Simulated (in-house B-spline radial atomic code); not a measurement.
# Am⁶⁷⁺: excited configurations

Wanted: excitation energies of Am⁶⁷⁺ as differences of total energies (ΔSCF).

Method: Dirac-Hartree-Fock, average of configuration, Fermi nucleus, basis-set limit. Code: in-house B-spline radial atomic code version 1.

### Step 1. What is computed

| Item | Value |
| --- | --- |
| element | americium (Z = 95) |
| charge | +67 |
| electrons | 28 |
| configuration | [Ar] 3d10 |
| Hamiltonian | Dirac-Coulomb |
| nucleus | Fermi, rms radius 5.905 fm |

Outer shells as boxes (Hund's rule):

[Ar] 3d10
```
[Ar] core
3d [↑↓][↑↓][↑↓][↑↓][↑↓]
```

Settings, as recorded:

```ini
Z = 95
electrons = 28.0
configuration = [Ar] 3d10
hamiltonian = dirac
method = hf
spin_polarised = False
nucleus = fermi
rms_radius = 5.9048
mass_number = 243
atomic_mass = 243.061379889
speed_of_light = 137.035999084
```

From the earlier run of the reference: total energy -26358.948643 hartree. Levels, eight at most:

```csv
orbital,occupation,energy (eV),<r> (bohr)
2s1/2,2,-28357.8,0.05363
2p1/2,2,-27528.8,0.04326
2p3/2,4,-23000.8,0.05379
3s1/2,2,-10304.8,0.1373
3p1/2,2,-9940.73,0.1286
3p3/2,4,-8826.13,0.1458
3d3/2,4,-8281.87,0.1252
3d5/2,6,-8057.42,0.1303
```

### Step 2. Configuration [Ar] 3d9 5f1

Changes to the settings of step 1:

```diff
@@ -2,3 +2,3 @@
 electrons = 28.0
-configuration = [Ar] 3d10
+configuration = [Ar] 3d9 5f1
 hamiltonian = dirac
```

Main fields of the result record, rounded:

```text
{
  "status": "converged",
  "scf [iteration, energy, orbital gradient]": [
    [1, -26050.3870422, 10.4],
    [2, -26154.1453473, 1.0],
    [3, -26154.9867926, 0.45],
    [4, -26155.1578832, 0.203],
    [5, -26155.2009366, 0.0198],
    [6, -26155.2013769, 7.69e-05],
    [7, -26155.2013769, 1e-06],
    [8, -26155.2013769, 3.11e-08]
  ],
  "energy [hartree]": {"total": -26155.2013769, "kinetic": 33331.8762079, "nuclear": -62878.6716164, "coulomb": 3708.33577847, "exact_exchange": -316.741746817},
  "breit [hartree]": {"gaunt": 42.88268, "retardation": -4.273807, "frequency_dependence": -1.13008},
  "qed [hartree]": {"self_energy": 38.48949, "uehling": -10.11211, "wichmann_kroll": 0.5582894},
  "total_with_corrections [hartree]": -26088.750879,
  "orbitals [hartree, bohr; first row names the columns]": [
    ["name", "occ", "eps", "<r>"],
    ["1s1/2", 2.0, -4797.2395, 0.013013],
    ["2s1/2", 2.0, -1047.4472, 0.053604],
    ["2p1/2", 2.0, -1017.0816, 0.04324],
    ["2p3/2", 4.0, -850.53946, 0.053748],
    ["3s1/2", 2.0, -382.19039, 0.13689],
    ["3p1/2", 2.0, -368.9232, 0.12812],
    ["3p3/2", 4.0, -327.64059, 0.1452],
    ["3d3/2", 3.6, -308.29558, 0.12459],
    ["3d5/2", 5.4, -299.95339, 0.12965],
    ["5f5/2", 0.42857, -95.807414, 0.44167],
    ["5f7/2", 0.57143, -95.288282, 0.44501]
  ],
  "sum_r [bohr^k]": {"-1": 662.0726, "1": 3.137721, "2": 0.5999097},
  "energy_minus_base [hartree]": 203.747267,
  "energy_minus_base_with_corrections [hartree]": 203.411228
}
```

Wall time 0.86 s (1 thread, shared host).

energy_minus_base is the energy less that of the reference run.

### Step 3. Configuration [Ne] 3s2 3p5 3d10 5f1

Changes to the settings of step 2:

```diff
@@ -2,3 +2,3 @@
 electrons = 28.0
-configuration = [Ar] 3d9 5f1
+configuration = [Ne] 3s2 3p5 3d10 5f1
 hamiltonian = dirac
```

Main fields:

```text
{
  "status": "converged",
  "scf [iteration, energy, orbital gradient]": [
    [1, -26007.8805078, 13.5],
    [2, -26115.3750517, 1.18],
    [3, -26116.3094818, 0.527],
    [4, -26116.4980472, 0.236],
    [5, -26116.5449888, 0.026],
    [6, -26116.5455056, 0.000124],
    [7, -26116.5455056, 1.26e-06],
    [8, -26116.5455056, 2.56e-08]
  ],
  "energy [hartree]": {"total": -26116.5455056, "kinetic": 33240.1424815, "nuclear": -62755.4568109, "coulomb": 3714.20950728, "exact_exchange": -315.440683472},
  "breit [hartree]": {"gaunt": 42.53415, "retardation": -4.226941, "frequency_dependence": -1.099947},
  "qed [hartree]": {"self_energy": 38.39791, "uehling": -10.10164, "wichmann_kroll": 0.5575459},
  "total_with_corrections [hartree]": -26050.4484589,
  "orbitals [hartree, bohr; first row names the columns]": [
    ["name", "occ", "eps", "<r>"],
    ["1s1/2", 2.0, -4798.0547, 0.013011],
    ["2s1/2", 2.0, -1047.138, 0.053594],
    ["2p1/2", 2.0, -1016.8785, 0.043261],
    ["2p3/2", 4.0, -850.20078, 0.053789],
    ["3s1/2", 2.0, -381.57385, 0.13695],
    ["3p1/2", 1.6667, -368.75378, 0.12813],
    ["3p3/2", 3.3333, -327.55491, 0.14519],
    ["3d3/2", 4.0, -307.76265, 0.12469],
    ["3d5/2", 6.0, -299.451, 0.12975],
    ["5f5/2", 0.42857, -95.783012, 0.44182],
    ["5f7/2", 0.57143, -95.265835, 0.44514]
  ],
  "sum_r [bohr^k]": {"-1": 660.7754, "1": 3.127296, "2": 0.596657},
  "energy_minus_base [hartree]": 242.403138,
  "energy_minus_base_with_corrections [hartree]": 241.713648
}
```

It took 0.87 s on 1 thread, shared host.

### Step 4. Configuration [Ar] 3d9 7p1

Changes to the settings of step 3:

```diff
@@ -2,3 +2,3 @@
 electrons = 28.0
-configuration = [Ne] 3s2 3p5 3d10 5f1
+configuration = [Ar] 3d9 7p1
 hamiltonian = dirac
```

Main fields:

```text
{
  "status": "converged",
  "scf [iteration, energy, orbital gradient]": [
    [1, -26007.1392058, 10.4],
    [2, -26110.9908507, 1.0],
    [3, -26111.8516615, 0.449],
    [4, -26112.026252, 0.202],
    [5, -26112.0700288, 0.02],
    [6, -26112.0704877, 7.63e-05],
    [7, -26112.0704877, 9.96e-07],
    [8, -26112.0704877, 3.34e-08]
  ],
  "energy [hartree]": {"total": -26112.0704877, "kinetic": 33292.052504, "nuclear": -62759.223024, "coulomb": 3671.43477725, "exact_exchange": -316.334745033},
  "breit [hartree]": {"gaunt": 42.90023, "retardation": -4.27421, "frequency_dependence": -1.132252},
  "qed [hartree]": {"self_energy": 38.49619, "uehling": -10.11286, "wichmann_kroll": 0.5583408},
  "total_with_corrections [hartree]": -26045.599077,
  "orbitals [hartree, bohr; first row names the columns]": [
    ["name", "occ", "eps", "<r>"],
    ["1s1/2", 2.0, -4798.5283, 0.013013],
    ["2s1/2", 2.0, -1048.8268, 0.053605],
    ["2p1/2", 2.0, -1018.4463, 0.043242],
    ["2p3/2", 4.0, -851.9211, 0.053749],
    ["3s1/2", 2.0, -383.53857, 0.13685],
    ["3p1/2", 2.0, -370.28057, 0.12808],
    ["3p3/2", 4.0, -328.97176, 0.14515],
    ["3d3/2", 3.6, -309.65035, 0.12454],
    ["3d5/2", 5.4, -301.30332, 0.1296],
    ["7p1/2", 0.33333, -53.951154, 0.93059],
    ["7p3/2", 0.66667, -51.592224, 0.97386]
  ],
  "sum_r [bohr^k]": {"-1": 660.8152, "1": 3.652819, "2": 1.406373},
  "energy_minus_base [hartree]": 246.878156,
  "energy_minus_base_with_corrections [hartree]": 246.56303
}
```

Wall time 0.74 s (1 thread, shared host).

### Step 5. Configuration [Ne] 3s2 3p5 3d10 6s1

Changes to the settings of step 4:

```diff
@@ -2,3 +2,3 @@
 electrons = 28.0
-configuration = [Ar] 3d9 7p1
+configuration = [Ne] 3s2 3p5 3d10 6s1
 hamiltonian = dirac
```

Main fields:

```text
{
  "status": "converged",
  "scf [iteration, energy, orbital gradient]": [
    [1, -25989.1081099, 13.5],
    [2, -26096.5738316, 1.17],
    [3, -26097.5069345, 0.525],
    [4, -26097.6952247, 0.236],
    [5, -26097.7420991, 0.026],
    [6, -26097.742615, 0.000121],
    [7, -26097.742615, 1.21e-06],
    [8, -26097.742615, 3.02e-08]
  ],
  "energy [hartree]": {"total": -26097.742615, "kinetic": 33234.8375538, "nuclear": -62709.2373019, "coulomb": 3691.84372545, "exact_exchange": -315.186592319},
  "breit [hartree]": {"gaunt": 42.56386, "retardation": -4.227488, "frequency_dependence": -1.099256},
  "qed [hartree]": {"self_energy": 38.45385, "uehling": -10.11646, "wichmann_kroll": 0.5583126},
  "total_with_corrections [hartree]": -26031.5737915,
  "orbitals [hartree, bohr; first row names the columns]": [
    ["name", "occ", "eps", "<r>"],
    ["1s1/2", 2.0, -4798.7459, 0.013011],
    ["2s1/2", 2.0, -1047.9763, 0.053596],
    ["2p1/2", 2.0, -1017.6749, 0.043264],
    ["2p3/2", 4.0, -851.02316, 0.053792],
    ["3s1/2", 2.0, -382.42641, 0.13692],
    ["3p1/2", 1.6667, -369.59208, 0.12811],
    ["3p3/2", 3.3333, -328.37588, 0.14516],
    ["3d3/2", 4.0, -308.59728, 0.12466],
    ["3d5/2", 6.0, -300.28333, 0.12972],
    ["6s1/2", 1.0, -76.683528, 0.66492]
  ],
  "sum_r [bohr^k]": {"-1": 660.2892, "1": 3.347967, "2": 0.8667975},
  "energy_minus_base [hartree]": 261.206028,
  "energy_minus_base_with_corrections [hartree]": 260.588316
}
```

It took 0.65 s on 1 thread, shared host.

### Step 6. [Ne] 3s2 3p5 3d10 5d1

Changes to the settings of step 5:

```diff
@@ -2,3 +2,3 @@
 electrons = 28.0
-configuration = [Ne] 3s2 3p5 3d10 6s1
+configuration = [Ne] 3s2 3p5 3d10 5d1
 hamiltonian = dirac
```

Main fields:

```text
{
  "status": "converged",
  "scf [iteration, energy, orbital gradient]": [
    [1, -26012.7306118, 13.5],
    [2, -26119.776363, 1.27],
    [3, -26120.8767681, 0.565],
    [4, -26121.095197, 0.251],
    [5, -26121.1482322, 0.0277],
    [6, -26121.1489189, 0.000121],
    [7, -26121.1489189, 7.09e-07]
  ],
  "energy [hartree]": {"total": -26121.1489189, "kinetic": 33246.4890346, "nuclear": -62765.1959934, "coulomb": 3712.93219087, "exact_exchange": -315.374150975},
  "breit [hartree]": {"gaunt": 42.57345, "retardation": -4.23326, "frequency_dependence": -1.10023},
  "qed [hartree]": {"self_energy": 38.39901, "uehling": -10.10134, "wichmann_kroll": 0.5575298},
  "total_with_corrections [hartree]": -26055.0178034,
  "orbitals [hartree, bohr; first row names the columns]": [
    ["name", "occ", "eps", "<r>"],
    ["1s1/2", 2.0, -4797.9482, 0.013011],
    ["2s1/2", 2.0, -1047.1134, 0.053598],
    ["2p1/2", 2.0, -1016.83, 0.043265],
    ["2p3/2", 4.0, -850.17933, 0.053794],
    ["3s1/2", 2.0, -381.67856, 0.13696],
    ["3p1/2", 1.6667, -368.84923, 0.12814],
    ["3p3/2", 3.3333, -327.65799, 0.14521],
    ["3d3/2", 4.0, -307.854, 0.1247],
    ["3d5/2", 6.0, -299.54731, 0.12976],
    ["5d3/2", 0.4, -100.97371, 0.46098],
    ["5d5/2", 0.6, -99.503229, 0.46864]
  ],
  "sum_r [bohr^k]": {"-1": 660.8779, "1": 3.149349, "2": 0.6187378},
  "energy_minus_base [hartree]": 237.799725,
  "energy_minus_base_with_corrections [hartree]": 237.144304
}
```

Run time: 0.65 s. Hardware: 1 thread, shared host.

### Step 7. The excitation energies

| net move | configuration | energy above the reference (eV) | with Breit, QED, recoil (eV) | largest <r> (bohr) |
| --- | --- | --- | --- | --- |
| 3d → 5f | [Ar] 3d9 5f1 | 5544.25 | 5535.10 | 0.445 |
| 3p → 5d | [Ne] 3s2 3p5 3d10 5d1 | 6470.86 | 6453.03 | 0.469 |
| 3p → 5f | [Ne] 3s2 3p5 3d10 5f1 | 6596.13 | 6577.36 | 0.445 |
| 3d → 7p | [Ar] 3d9 7p1 | 6717.90 | 6709.32 | 0.974 |
| 3p → 6s | [Ne] 3s2 3p5 3d10 6s1 | 7107.78 | 7090.97 | 0.665 |

Quantum defects of the promoted electron, δ = n − ζ/√(−2ε) with ζ = 68 and ε its orbital energy in hartree:

| promotion | δ |
| --- | --- |
| 3d → 5f | 0.080 |
| 3p → 5d | 0.194 |
| 3p → 5f | 0.079 |
| 3d → 7p | 0.356 |
| 3p → 6s | 0.509 |

What this shows: At the bottom stands 3d → 5f (5544.25 eV), at the top 3p → 6s (7107.78 eV). Of those tabulated, the defect is largest for 6s (0.51) and least for 5f (0.08). These are averages over configurations, without correlation, not spectroscopic levels.
